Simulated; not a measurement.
# AsH₂ (doublet): correlated methods under varied settings

Aim: run AsH₂ (doublet) at one geometry under a spread of methods and options, and see what each costs and gives.

Method: the settings change from run to run; program: unnamed code, Gaussian basis.

13 further runs of the same task are left out: 4 that didn't finish, 9 set aside as unsound or not needed. Runs told in other sessions of the task aren't counted.

## (1) The geometry

The geometry is a PBE0/def2-TZVP stationary point (not a proven minimum). No spin-orbit coupling is included. The filled d shell of As may be among the frozen orbitals whatever the setting's name suggests.

3 atoms, charge 0, spin multiplicity 2.

Atoms are counted from 1 here; the program's logs count them from 0.

Bond lengths: As1–H2 1.526 Å, As1–H3 1.526 Å. Angles: H2–As1–H3 90.7°.

## (2) BCCD on UHF/STO-3G

in.yaml reads:

```yaml
crystal:
  periodic: [false, false, false]
  atoms:
    - {symbol: As, position_ang: [0.000000, -0.028104, 0.000000]}
    - {symbol: H, position_ang: [0.000000, 1.044500, -1.085896]}
    - {symbol: H, position_ang: [0.000000, 1.044492, 1.085904]}
basis:
  gaussian: {orbitals: STO-3G}
magnetization: {spin_polarized: true, initial_magnetization: 1}
correlation: {method: bccd, electrons: outside_noble_gas}
```

Command:

```
dft run in.yaml --threads 1 --pin off --events-out ev --progress --plain --max-ram 2393MiB
```

Log:

```text
Functional definition: HF
  name "HF"
  cite "Fock, Z. Phys. 61, 126 (1930) doi:10.1007/BF01340294"
  parent pbe
  exchange = exact_x
  correlation = 0
200 factors; integrals over basis functions are off by at most 7.0e-6 eV
mean field evaluation 1: about -60148.1644 eV, gradient 3.3e0 eV
mean field evaluation 2: about -60148.1649 eV, gradient 3.3e0 eV
mean field evaluation 4: about -60148.2856 eV, gradient 4.7e-1 eV
mean field evaluation 8: about -60148.2930 eV, gradient 2.0e-6 eV
mean field -60148.29304828 eV, -2210.4089995471 hartree, gradient 4.1e-6 eV, S^2 0.758584; 0 other end points of the search recorded, 0 dependent functions left out
14 core orbitals not correlated: weight in the atoms' cores, before any rotation towards them, 0.992 or more for the frozen orbitals, at most 0.004 for the correlated occupied ones
reference -60148.29304828 eV, -2210.4089995471 hartree; 4, 3 occupied and 2, 3 virtual orbitals, 200 factors
second order -0.71923197 eV of doubles, -0.00000000 eV of singles
cycle   1  -0.97038169 eV  change   -2.5e-1 eV  update   4.5e-2
cycle   2  -1.12260137 eV  change   -1.5e-1 eV  update   1.9e-2
cycle   3  -1.12821803 eV  change   -5.6e-3 eV  update   5.3e-3
cycle   4  -1.13108917 eV  change   -2.9e-3 eV  update   1.6e-3
cycle   5  -1.13034267 eV  change    7.5e-4 eV  update   4.2e-4
cycle   6  -1.13076176 eV  change   -4.2e-4 eV  update   1.1e-4
cycle   7  -1.13074548 eV  change    1.6e-5 eV  update   1.6e-5
cycle   8  -1.13074178 eV  change    3.7e-6 eV  update   5.1e-6
Total energy: -60149.42379006 eV, -2210.4505535411 hartree
```

Wall time 0.27 s (1 thread of Arm Neoverse V1, shared host).

From the report: ⟨S²⟩ of the determinant 0.759 (pure doublet: 0.75); correlation -1.1307 eV; largest double amplitude 0.09.

## (3) NEVPT2(7,6)/cc-pVDZ

in.yaml reads:

```yaml
crystal:
  periodic: [false, false, false]
  atoms:
    - {symbol: As, position_ang: [0.000000, -0.028104, 0.000000]}
    - {symbol: H, position_ang: [0.000000, 1.044500, -1.085896]}
    - {symbol: H, position_ang: [0.000000, 1.044492, 1.085904]}
basis:
  gaussian: {orbitals: cc-pVDZ}
magnetization: {spin_polarized: false, initial_magnetization: 1}
correlation: {method: sc_nevpt2, electrons: valence, active_space: {window: {electrons: 7, orbitals: 6}}}
```

Same command.

Log:

```text
Functional definition: HF
  name "HF"
  cite "Fock, Z. Phys. 61, 126 (1930) doi:10.1007/BF01340294"
  parent pbe
  exchange = exact_x
  correlation = 0
417 factors; integrals over basis functions are off by at most 7.0e-4 eV
mean field evaluation 1: about -60825.5176 eV, gradient 6.8e0 eV
mean field evaluation 2: about -60825.5186 eV, gradient 6.8e0 eV
mean field evaluation 4: about -60825.7932 eV, gradient 4.1e-1 eV
mean field evaluation 8: about -60825.7943 eV, gradient 1.3e-6 eV
mean field -60825.79434857 eV, -2235.3067131056 hartree, gradient 8.1e-6 eV, S^2 0.750000; 0 other end points of the search recorded, 0 dependent functions left out
reference -60825.79434857 eV, -2235.3067131056 hartree; 18, 17 occupied and 19, 20 virtual orbitals, 417 factors
state -60826.79536441 eV, -2235.3434997594 hartree
state -60826.79536441 eV, -2235.3434997594 hartree; corrected -60829.19100489 eV, -2235.4315379233 hartree
Total energy: -60829.19100489 eV, -2235.4315379233 hartree
```

Wall time 0.72 s (1 thread of Arm Neoverse V1, shared host).

From the report: 76 determinants; active occupations 1.99, 1.97, 1.97, 1.00, 0.04, 0.03.

## (4) NEVPT4(SD)(7,6)/cc-pVDZ

in.yaml reads:

```yaml
crystal:
  periodic: [false, false, false]
  atoms:
    - {symbol: As, position_ang: [0.000000, -0.028104, 0.000000]}
    - {symbol: H, position_ang: [0.000000, 1.044500, -1.085896]}
    - {symbol: H, position_ang: [0.000000, 1.044492, 1.085904]}
basis:
  gaussian: {orbitals: cc-pVDZ, fitting: {mean_field: def2-universal-jkfit}}
magnetization: {spin_polarized: false, initial_magnetization: 1}
correlation: {method: fic_nevpt4_sd, electrons: outside_noble_gas, active_space: {window: {electrons: 7, orbitals: 6}}}
accuracy: high
```

Same command.

Log:

```text
Functional definition: HF
  name "HF"
  cite "Fock, Z. Phys. 61, 126 (1930) doi:10.1007/BF01340294"
  parent pbe
  exchange = exact_x
  correlation = 0
302 factors; integrals over basis functions are off by at most 4.0e-1 eV
mean field evaluation 1: about -60825.5179 eV, gradient 6.8e0 eV
mean field evaluation 2: about -60825.7710 eV, gradient 1.8e0 eV
mean field evaluation 4: about -60825.7933 eV, gradient 8.8e-2 eV
mean field -60825.79332634 eV, -2235.3066755396 hartree, gradient 1.1e-8 eV, S^2 0.750000; 0 other end points of the search recorded, 0 dependent functions left out
reference -60825.79332634 eV, -2235.3066755396 hartree; 18, 17 occupied and 19, 20 virtual orbitals, 302 factors
state -60826.79434083 eV, -2235.3434621435 hartree
state -60826.79434083 eV, -2235.3434621435 hartree; corrected -60829.26874150 eV, -2235.4343946910 hartree
Total energy: -60829.26874150 eV, -2235.4343946910 hartree
```

Run time: 0.81 s. Hardware: 1 thread of Arm Neoverse V1, shared host.

From the report: 76 determinants; active occupations 1.99, 1.97, 1.97, 1.00, 0.04, 0.03.

## (5) BCCD(T) on ROHF/cc-pVDZ

in.yaml reads:

```yaml
crystal:
  periodic: [false, false, false]
  atoms:
    - {symbol: As, position_ang: [0.000000, -0.028104, 0.000000]}
    - {symbol: H, position_ang: [0.000000, 1.044500, -1.085896]}
    - {symbol: H, position_ang: [0.000000, 1.044492, 1.085904]}
basis:
  gaussian: {orbitals: cc-pVDZ}
magnetization: {spin_polarized: false, initial_magnetization: 1}
correlation: {method: bccd_t, electrons: outside_noble_gas}
accuracy: high
output: {forces: true}
```

Same command.

Log, shortened:

```text
Functional definition: HF
  name "HF"
  cite "Fock, Z. Phys. 61, 126 (1930) doi:10.1007/BF01340294"
  parent pbe
[...]
728 factors; integrals over basis functions are off by at most 4.5e-9 eV
[...]
mean field -60825.79439693 eV, -2235.3067148828 hartree, gradient 1.4e-8 eV, S^2 0.750000; 1 other end points of the search recorded, 0 dependent functions left out
determinant -60825.79439693 eV, -2235.3067148828 hartree, with singles and doubles -60829.23832792 eV, -2235.4332770123 hartree
determinant -60822.64051888 eV, -2235.1908120022 hartree, with singles and doubles -60826.17879300 eV, -2235.3208411779 hartree
14 core orbitals not correlated: weight in the atoms' cores, before any rotation towards them, 1.000 or more for the frozen orbitals, at most 0.000 for the correlated occupied ones
reference -60825.79439693 eV, -2235.3067148828 hartree; 4, 3 occupied and 19, 20 virtual orbitals, 728 factors
second order -2.72728779 eV of doubles, -0.06307981 eV of singles
cycle   1  -3.44447315 eV  change   -5.4e-4 eV  update   1.9e-3
[...]
cycle  17  -3.44363228 eV  change  -4.5e-11 eV  update  5.6e-10
perturbative correction -0.07055734 eV, -0.0025929345 hartree
[...]
Total energy: -60829.30858655 eV, -2235.4358589695 hartree
Atom 0 at     0.000000    -0.028104     0.000000 Å, force     0.000000    -0.174022    -0.000001 eV/Å
Atom 1 at     0.000000     1.044500    -1.085896 Å, force    -0.000000     0.087011    -0.122230 eV/Å
Atom 2 at     0.000000     1.044492     1.085904 Å, force    -0.000000     0.087010     0.122231 eV/Å
Dipole moment:    -0.000000     0.070063     0.000000 e Å
```

Run time: 3.1 s. Hardware: 1 thread of Arm Neoverse V1, shared host.

From the report: correlation -3.5142 eV; largest double amplitude 0.06.

## (6) CCSDT(Q)/def2-mTZVP

in.yaml reads:

```yaml
crystal:
  periodic: [false, false, false]
  atoms:
    - {symbol: As, position_ang: [0.000000, -0.028104, 0.000000]}
    - {symbol: H, position_ang: [0.000000, 1.044500, -1.085896]}
    - {symbol: H, position_ang: [0.000000, 1.044492, 1.085904]}
basis:
  gaussian: {orbitals: def2-mTZVP}
magnetization: {spin_polarized: true, initial_magnetization: 1}
hamiltonian: {xc: {name: r2SCAN}}
correlation: {method: ccsdt_q, electrons: outside_noble_gas}
output: {forces: true}
```

Launched as before.

Log, shortened:

```text
Functional definition: r2SCAN
  name "r2SCAN"
  cite "Furness, Kaplan, Ning, Perdew & Sun, J. Phys. Chem. Lett. 11, 8208 (2020) doi:10.1021/acs.jpclett.0c02405"
  cite "Furness, Kaplan, Ning, Perdew & Sun, J. Phys. Chem. Lett. 11, 9248 (2020) doi:10.1021/acs.jpclett.0c03077"
  parent r2scan
[...]
619 factors; integrals over basis functions are off by at most 8.5e-8 eV
[...]
mean field -60872.39559241 eV, -2237.0192772295 hartree, gradient 1.1e-6 eV, S^2 0.755209; 0 other end points of the search recorded, 0 dependent functions left out
14 core orbitals not correlated: weight in the atoms' cores, before any rotation towards them, 0.999 or more for the frozen orbitals, at most 0.000 for the correlated occupied ones
reference -60826.11429442 eV, -2235.3184708987 hartree; 4, 3 occupied and 24, 25 virtual orbitals, 619 factors
second order -2.53091869 eV of doubles, -0.14631233 eV of singles
cycle   1  -3.03330998 eV  change   -3.6e-1 eV  update   5.3e-2
[...]
cycle  14  -3.28056342 eV  change   -2.8e-7 eV  update   1.6e-7
perturbative correction -0.00212219 eV, -0.0000779891 hartree
[...]
Total energy: -60829.39698003 eV, -2235.4391073700 hartree
Atom 0 at     0.000000    -0.028104     0.000000 Å, force    -0.000000    -0.414527    -0.000002 eV/Å
Atom 1 at     0.000000     1.044500    -1.085896 Å, force    -0.000000     0.207264    -0.249611 eV/Å
Atom 2 at     0.000000     1.044492     1.085904 Å, force    -0.000000     0.207262     0.249612 eV/Å
Dipole moment:    -0.000000     0.097889     0.000000 e Å
```

Wall time 27 s (1 thread of Arm Neoverse V1, shared host); peak memory 0.41 GiB.

From the report: ⟨S²⟩ of the determinant 0.755 (pure doublet: 0.75); correlation -3.2827 eV; T1 0.012; largest double amplitude 0.06. The orbitals are Kohn-Sham ones, so correlation energy and T1 don't compare with those on Hartree-Fock orbitals.

## (7) The runs in one table

Where basis and cores are those of an earlier FCI/cc-pVDZ run (-60829.3256 eV), and the records show the same count of frozen orbitals and kind of state, the miss against it is given; a blank cell means that this couldn't be shown.

```
                                   level         correlated  functions  energy (eV)  from FCI (meV)    time
                      BCCD on UHF/STO-3G  outside noble gas         20  -60149.4238                  0.27 s
                     NEVPT2(7,6)/cc-pVDZ            valence         37  -60829.1910                  0.72 s
                 NEVPT4(SD)(7,6)/cc-pVDZ  outside noble gas         37  -60829.2687            56.8  0.81 s
                 BCCD(T) on ROHF/cc-pVDZ  outside noble gas         37  -60829.3086            17.0   3.1 s
CCSDT(Q)/def2-mTZVP (on r2SCAN orbitals)  outside noble gas         42  -60829.3970                    27 s
```

## (8) What came out

| quantity | value |
| --- | --- |
| runs | 5 |
| quickest | BCCD on UHF/STO-3G, 0.27 s |
| slowest | CCSDT(Q)/def2-mTZVP (on r2SCAN orbitals), 27 s |

What this shows: CCSDT(Q)/def2-mTZVP (on r2SCAN orbitals) took 100 times as long as BCCD on UHF/STO-3G; the jobs differ in more than the method. Among the correlated runs with a miss given, it spans +17 to +57 meV.
